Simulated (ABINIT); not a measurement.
# IrRu (P-6m2) in ABINIT: equation of state

Aim: energy against volume of IrRu in PBE, for its equilibrium volume and stiffness.

All numbers are computed with ABINIT 10.8.3 (patched build); they aren't measurements. Logs are shortened: lines on timing, memory, paths and dates and some standing lists are left out, and cuts for length are marked. The log counts tension as positive stress, the text compression.

### Step 1. The crystal as given

It takes space group P-6m2 (No. 187, hexagonal). The conventional cell has a = 2.725 Å, b = 2.725 Å, c = 4.331 Å, α = 90.00°, β = 90.00°, γ = 120.00°. Ir (site symmetry -6m2) is surrounded by 6 Ru at 2.68 Å and 6 Ir at 2.72 Å. Around Ru (site symmetry -6m2) lie 6 Ir at 2.68 Å and 6 Ru at 2.72 Å.

The cell comes from a database or a generator and needn't be the stable form of this composition.

### Step 2. Equation of state, PBE

run.abi reads:

```
# Datasets: one volume each
ndtset 7
getwfk -1
scalecart1 3*0.9795861087
scalecart2 3*0.9864848297
scalecart3 3*0.9932883884
scalecart4 3*1.0000000000
scalecart5 3*1.0066227096
scalecart6 3*1.0131594038
scalecart7 3*1.0196128224

# Pseudopotentials
pp_dirpath "./"
pseudos "Ir.GGA_PBE-JTH.xml, Ru.GGA_PBE-JTH.xml"

# Structure
acell 2.724911084 2.724911084 4.3306976446 Angstrom
rprim
     1.0000000000     0.0000000000     0.0000000000
    -0.5000000000     0.8660254038     0.0000000000
     0.0000000000     0.0000000000     1.0000000000
ntypat 2
znucl 77 44
natom 2
typat 1 2
xred
     0.0000000000     0.0000000000     0.5000000000
     0.6666666667     0.3333333333     0.0000000000

# Plane-wave basis
ecut 16.0
pawecutdg 32.0
pawxcdev 0

# k points
kptopt 1
ngkpt 11 11 6
nshiftk 1
shiftk 0.0 0.0 0.0

# Exchange and correlation
ixc 11

# Bands and occupations
nband 20
occopt 3
tsmear 0.05 eV

# SCF cycle
nstep 100
tolvrs 1.0e-9

# Output
iomode 3
prtwf 1
prtden 0
prteig 0
prtebands 0
enunit 2
```

Potentials or basis: JTH PAW PBE v2.0.

Run with:

```bash
$ abinit run.abi > log 2>&1
```

run.abo:

```text
.Version 10.8.3 of ABINIT
 DATASET    1 : space group P-6 m 2 (#187); Bravais hP (primitive hexag.)
================================================================================
 Values of the parameters that define the memory need for DATASET  1.
     intxc =       0    ionmov =       0      iscf =      17    lmnmax =      18
     lnmax =       6     mgfft =      30  mpssoang =       3    mqgrid =    3001
     natom =       2  nloc_mem =       2    nspden =       1   nspinor =       1
    nsppol =       1      nsym =      12    n1xccc =       1    ntypat =       2
    occopt =       3   xclevel =       2
       mpw =         557          nfft =       12000          nkpt =          64
 PAW method is used; the additional fine FFT grid is defined by:
   mgfftf=        45    nfftf =     32805
================================================================================
================================================================================
[... 71 lines left out ...]
 DATASET    7 : space group P-6 m 2 (#187); Bravais hP (primitive hexag.)
================================================================================
 Values of the parameters that define the memory need for DATASET  7.
     intxc =       0    ionmov =       0      iscf =      17    lmnmax =      18
     lnmax =       6     mgfft =      32  mpssoang =       3    mqgrid =    3001
     natom =       2  nloc_mem =       2    nspden =       1   nspinor =       1
    nsppol =       1      nsym =      12    n1xccc =       1    ntypat =       2
    occopt =       3   xclevel =       2
       mpw =         621          nfft =       12800          nkpt =          64
 PAW method is used; the additional fine FFT grid is defined by:
   mgfftf=        45    nfftf =     40500
================================================================================
================================================================================

--------------------------------------------------------------------------------
------------- Echo of variables that govern the present computation ------------
--------------------------------------------------------------------------------
 -outvars: echo values of preprocessed input variables --------
            acell      5.1493356662E+00  5.1493356662E+00  8.1838324824E+00 Bohr
              amu      1.92220000E+02  1.01070000E+02
             ecut      1.60000000E+01 Hartree
           enunit           2
           getwfk          -1
                       outvar_i_n : Printing only first  50 k-points.
              ixc          11
           jdtset        1    2    3    4    5    6    7
                       outvar_i_n : Printing only first  50 k-points.
         kptrlatt       11    0    0      0   11    0      0    0    6
          kptrlen1     4.81006117E+01
          kptrlen2     4.84393596E+01
          kptrlen3     4.87734347E+01
          kptrlen4     4.91029949E+01
          kptrlen5     4.94281898E+01
          kptrlen6     4.97491610E+01
          kptrlen7     5.00660432E+01
            natom           2
            nband          20
           ndtset           7
            ngfft1         20      20      30
            ngfft2         20      20      30
            ngfft3         20      20      30
            ngfft4         20      20      30
            ngfft5         20      20      30
            ngfft6         20      20      30
            ngfft7         20      20      32
          ngfftdg1         27      27      45
          ngfftdg2         27      27      45
          ngfftdg3         30      30      45
          ngfftdg4         30      30      45
          ngfftdg5         30      30      45
          ngfftdg6         30      30      45
          ngfftdg7         30      30      45
             nkpt          64
            nstep         100
             nsym          12
           ntypat           2
                       prtocc : prtvol=0, do not print more k-points.
           occopt           3
        pawecutdg      3.20000000E+01 Hartree
         pawxcdev           0
           prtden           0
        prtebands           0
           prteig           0
            rprim1     9.7958610870E-01  0.0000000000E+00  0.0000000000E+00
                      -4.8979305435E-01  8.4834645534E-01  0.0000000000E+00
                       0.0000000000E+00  0.0000000000E+00  9.7958610870E-01
            rprim2     9.8648482970E-01  0.0000000000E+00  0.0000000000E+00
                      -4.9324241485E-01  8.5432092298E-01  0.0000000000E+00
                       0.0000000000E+00  0.0000000000E+00  9.8648482970E-01
            rprim3     9.9328838840E-01  0.0000000000E+00  0.0000000000E+00
                      -4.9664419420E-01  8.6021297765E-01  0.0000000000E+00
                       0.0000000000E+00  0.0000000000E+00  9.9328838840E-01
            rprim4     1.0000000000E+00  0.0000000000E+00  0.0000000000E+00
                      -5.0000000000E-01  8.6602540380E-01  0.0000000000E+00
                       0.0000000000E+00  0.0000000000E+00  1.0000000000E+00
            rprim5     1.0066227096E+00  0.0000000000E+00  0.0000000000E+00
                      -5.0331135480E-01  8.7176083856E-01  0.0000000000E+00
                       0.0000000000E+00  0.0000000000E+00  1.0066227096E+00
            rprim6     1.0131594038E+00  0.0000000000E+00  0.0000000000E+00
                      -5.0657970190E-01  8.7742178179E-01  0.0000000000E+00
                       0.0000000000E+00  0.0000000000E+00  1.0131594038E+00
            rprim7     1.0196128224E+00  0.0000000000E+00  0.0000000000E+00
                      -5.0980641120E-01  8.8301060624E-01  0.0000000000E+00
                       0.0000000000E+00  0.0000000000E+00  1.0196128224E+00
          spgroup         187
           tolvrs      1.00000000E-09
           tsmear      1.83746611E-03 Hartree
            typat      1  2
           useylm           1
                       outvars : Printing only first  50 k-points.
           xangst1     0.0000000000E+00  0.0000000000E+00  2.1211456268E+00
                       1.3346425227E+00  7.7055621975E-01  0.0000000000E+00
           xangst2     0.0000000000E+00  0.0000000000E+00  2.1360837642E+00
                       1.3440417233E+00  7.7598285078E-01  0.0000000000E+00
           xangst3     0.0000000000E+00  0.0000000000E+00  2.1508158420E+00
                       1.3533112696E+00  7.8133462580E-01  0.0000000000E+00
           xangst4     0.0000000000E+00  0.0000000000E+00  2.1653488223E+00
                       1.3624555420E+00  7.8661407395E-01  0.0000000000E+00
           xangst5     0.0000000000E+00  0.0000000000E+00  2.1796892987E+00
                       1.3714786894E+00  7.9182359053E-01  0.0000000000E+00
           xangst6     0.0000000000E+00  0.0000000000E+00  2.1938435218E+00
                       1.3803846446E+00  7.9696544618E-01  0.0000000000E+00
           xangst7     0.0000000000E+00  0.0000000000E+00  2.2078174242E+00
                       1.3891771406E+00  8.0204179608E-01  0.0000000000E+00
            xcart1     0.0000000000E+00  0.0000000000E+00  4.0083843078E+00
                       2.5221088438E+00  1.4561402199E+00  0.0000000000E+00
            xcart2     0.0000000000E+00  0.0000000000E+00  4.0366132964E+00
                       2.5398707589E+00  1.4663950664E+00  0.0000000000E+00
            xcart3     0.0000000000E+00  0.0000000000E+00  4.0644528887E+00
                       2.5573876626E+00  1.4765084555E+00  0.0000000000E+00
            xcart4     0.0000000000E+00  0.0000000000E+00  4.0919162412E+00
                       2.5746678331E+00  1.4864851665E+00  0.0000000000E+00
            xcart5     0.0000000000E+00  0.0000000000E+00  4.1190158142E+00
                       2.5917191105E+00  1.4963297261E+00  0.0000000000E+00
            xcart6     0.0000000000E+00  0.0000000000E+00  4.1457634193E+00
                       2.6085489268E+00  1.5060464251E+00  0.0000000000E+00
            xcart7     0.0000000000E+00  0.0000000000E+00  4.1721702677E+00
                       2.6251643361E+00  1.5156393361E+00  0.0000000000E+00
             xred      0.0000000000E+00  0.0000000000E+00  5.0000000000E-01
                       6.6666666667E-01  3.3333333333E-01  0.0000000000E+00
            znucl       77.00000   44.00000

================================================================================

 chkinp: Checking input parameters for consistency, jdtset=   1.

 chkinp: Checking input parameters for consistency, jdtset=   2.

 chkinp: Checking input parameters for consistency, jdtset=   3.

 chkinp: Checking input parameters for consistency, jdtset=   4.
[... 31 lines left out ...]
 getcut: wavevector=  0.0000  0.0000  0.0000  ngfft=  20  20  30
         ecut(hartree)=     16.000   => boxcut(ratio)=   2.07825

 Fine grid specifications (used for densities):

 getcut: wavevector=  0.0000  0.0000  0.0000  ngfft=  27  27  45
         ecut(hartree)=     32.000   => boxcut(ratio)=   2.02613

--- Pseudopotential description ------------------------------------------------
- pspini: atom type   1  psp file is ./Ir.GGA_PBE-JTH.xml
 Pseudopotential format is: paw10
 basis_size (lnmax)=  6 (lmn_size= 18), orbitals=   0   0   1   1   2   2
 Spheres core radius: rc_sph= 2.51065676
 Shapefunction is SIN type: shapef(r)=[sin(pi*r/rshp)/(pi*r/rshp)]**2
 Radius for shape functions =  2.20407242
 Compensation charge density is not taken into account in XC energy/potential

- pspini: atom type   2  psp file is ./Ru.GGA_PBE-JTH.xml
 Pseudopotential format is: paw10
 basis_size (lnmax)=  6 (lmn_size= 18), orbitals=   0   0   1   1   2   2
 Spheres core radius: rc_sph= 2.21046734
 Shapefunction is SIN type: shapef(r)=[sin(pi*r/rshp)/(pi*r/rshp)]**2
 Radius for shape functions =  2.00219127
 Compensation charge density is not taken into account in XC energy/potential

   2.08370756E+03                                ecore*ucvol(ha*bohr**3)
--------------------------------------------------------------------------------

================================================================================

--- !BeginCycle
iteration_state: {dtset: 1, }
solver: {iscf: 17, nstep: 100, nline: 4, wfoptalg: 10, }
tolerances: {tolvrs: 1.00E-09, }
...

     iter   Etot(hartree)      deltaE(h)  residm     nres2
 ETOT  1  -170.87826749135    -1.709E+02 1.506E+01 5.375E+00
 ETOT  2  -172.77068472687    -1.892E+00 2.979E-01 9.182E+00
 ETOT  3  -172.74174295000     2.894E-02 2.429E-01 1.522E+00
 ETOT  4  -172.74439874791    -2.656E-03 2.597E-01 2.863E+00
 ETOT  5  -172.73643697310     7.962E-03 1.184E-01 6.911E-03
 ETOT  6  -172.73733604839    -8.991E-04 5.344E-02 6.383E-03
 ETOT  7  -172.73733813048    -2.082E-06 2.044E-02 1.894E-03
 ETOT  8  -172.73732991957     8.211E-06 1.128E-02 1.699E-04
 ETOT  9  -172.73732950135     4.182E-07 1.654E-03 6.472E-06
 ETOT 10  -172.73732950814    -6.782E-09 1.644E-03 5.401E-07
 ETOT 11  -172.73732950924    -1.108E-09 2.811E-04 1.056E-07
[... 1301 lines left out ...]
 Cartesian components of stress tensor (hartree/bohr^3)
  sigma(1 1)=  4.29390787E-04  sigma(3 2)=  0.00000000E+00
  sigma(2 2)=  4.29390785E-04  sigma(3 1)=  0.00000000E+00
  sigma(3 3)=  4.92162037E-04  sigma(2 1)=  0.00000000E+00

-Cartesian components of stress tensor (GPa)         [Pressure= -1.3249E+01 GPa]
- sigma(1 1)=  1.26331131E+01  sigma(3 2)=  0.00000000E+00
- sigma(2 2)=  1.26331131E+01  sigma(3 1)=  0.00000000E+00
- sigma(3 3)=  1.44799070E+01  sigma(2 1)=  0.00000000E+00

== END DATASET(S) ==============================================================
================================================================================

 -outvars: echo values of variables after computation  --------
            acell      5.1493356662E+00  5.1493356662E+00  8.1838324824E+00 Bohr
           etotal1    -1.7273732951E+02
           etotal2    -1.7274062902E+02
           etotal3    -1.7274274576E+02
           etotal4    -1.7274386746E+02
           etotal5    -1.7274407093E+02
           etotal6    -1.7274345310E+02
           etotal7    -1.7274211085E+02
            fcart1    -0.0000000000E+00 -0.0000000000E+00 -0.0000000000E+00
                      -0.0000000000E+00 -0.0000000000E+00 -0.0000000000E+00
            fcart2     2.1203009750E-28  1.2241563386E-28 -0.0000000000E+00
                      -2.1203009750E-28 -1.2241563386E-28 -0.0000000000E+00
            fcart3     0.0000000000E+00  0.0000000000E+00 -0.0000000000E+00
                       0.0000000000E+00  0.0000000000E+00 -0.0000000000E+00
            fcart4     2.0916447462E-28  1.2076116572E-28 -0.0000000000E+00
                      -2.0916447462E-28 -1.2076116572E-28 -0.0000000000E+00
            fcart5     0.0000000000E+00  0.0000000000E+00 -0.0000000000E+00
                       0.0000000000E+00  0.0000000000E+00 -0.0000000000E+00
            fcart6    -0.0000000000E+00 -0.0000000000E+00 -0.0000000000E+00
                      -0.0000000000E+00 -0.0000000000E+00 -0.0000000000E+00
            fcart7     2.0514107907E-28  1.1843825722E-28 -0.0000000000E+00
                      -2.0514107907E-28 -1.1843825722E-28 -0.0000000000E+00
            rprim1     9.7958610870E-01  0.0000000000E+00  0.0000000000E+00
[... 30 lines left out ...]
           strten6     2.4988344822E-04  2.4988344626E-04  3.0796120693E-04
                       0.0000000000E+00  0.0000000000E+00  0.0000000000E+00
           strten7     4.2939078732E-04  4.2939078542E-04  4.9216203661E-04
                       0.0000000000E+00  0.0000000000E+00  0.0000000000E+00
           xangst1     0.0000000000E+00  0.0000000000E+00  2.1211456268E+00
                       1.3346425227E+00  7.7055621975E-01  0.0000000000E+00
           xangst2     0.0000000000E+00  0.0000000000E+00  2.1360837642E+00
                       1.3440417233E+00  7.7598285078E-01  0.0000000000E+00
           xangst3     0.0000000000E+00  0.0000000000E+00  2.1508158420E+00
                       1.3533112696E+00  7.8133462580E-01  0.0000000000E+00
           xangst4     0.0000000000E+00  0.0000000000E+00  2.1653488223E+00
                       1.3624555420E+00  7.8661407395E-01  0.0000000000E+00
           xangst5     0.0000000000E+00  0.0000000000E+00  2.1796892987E+00
                       1.3714786894E+00  7.9182359053E-01  0.0000000000E+00
           xangst6     0.0000000000E+00  0.0000000000E+00  2.1938435218E+00
                       1.3803846446E+00  7.9696544618E-01  0.0000000000E+00
           xangst7     0.0000000000E+00  0.0000000000E+00  2.2078174242E+00
                       1.3891771406E+00  8.0204179608E-01  0.0000000000E+00
             xred      0.0000000000E+00  0.0000000000E+00  5.0000000000E-01
                       6.6666666667E-01  3.3333333333E-01  0.0000000000E+00
 Calculation completed.
```

It took 2.2 min on 1 thread of Arm Neoverse V2, shared host; peak memory 0.15 GiB.

What came out:

* Equilibrium volume: 14.13 Å³/atom
* Bulk modulus at fixed shape and positions: 333 GPa
* Pressure derivative of the bulk modulus: 4.8 (rough: it moves with the points fitted)

Energy against volume, from the lowest point:
```csv
volume (Å³/atom),energy (meV/atom)
13.089,91.72
13.367,46.83
13.645,18.03
13.924,2.77
14.202,0.00
14.481,8.41
14.759,26.67
```

Caveat: pressures at fixed basis lie under the slope of the energies; the cell was scaled at fixed shape and fractional positions, which overstates the stiffness of a crystal with free parameters, most of all of layers and chains.
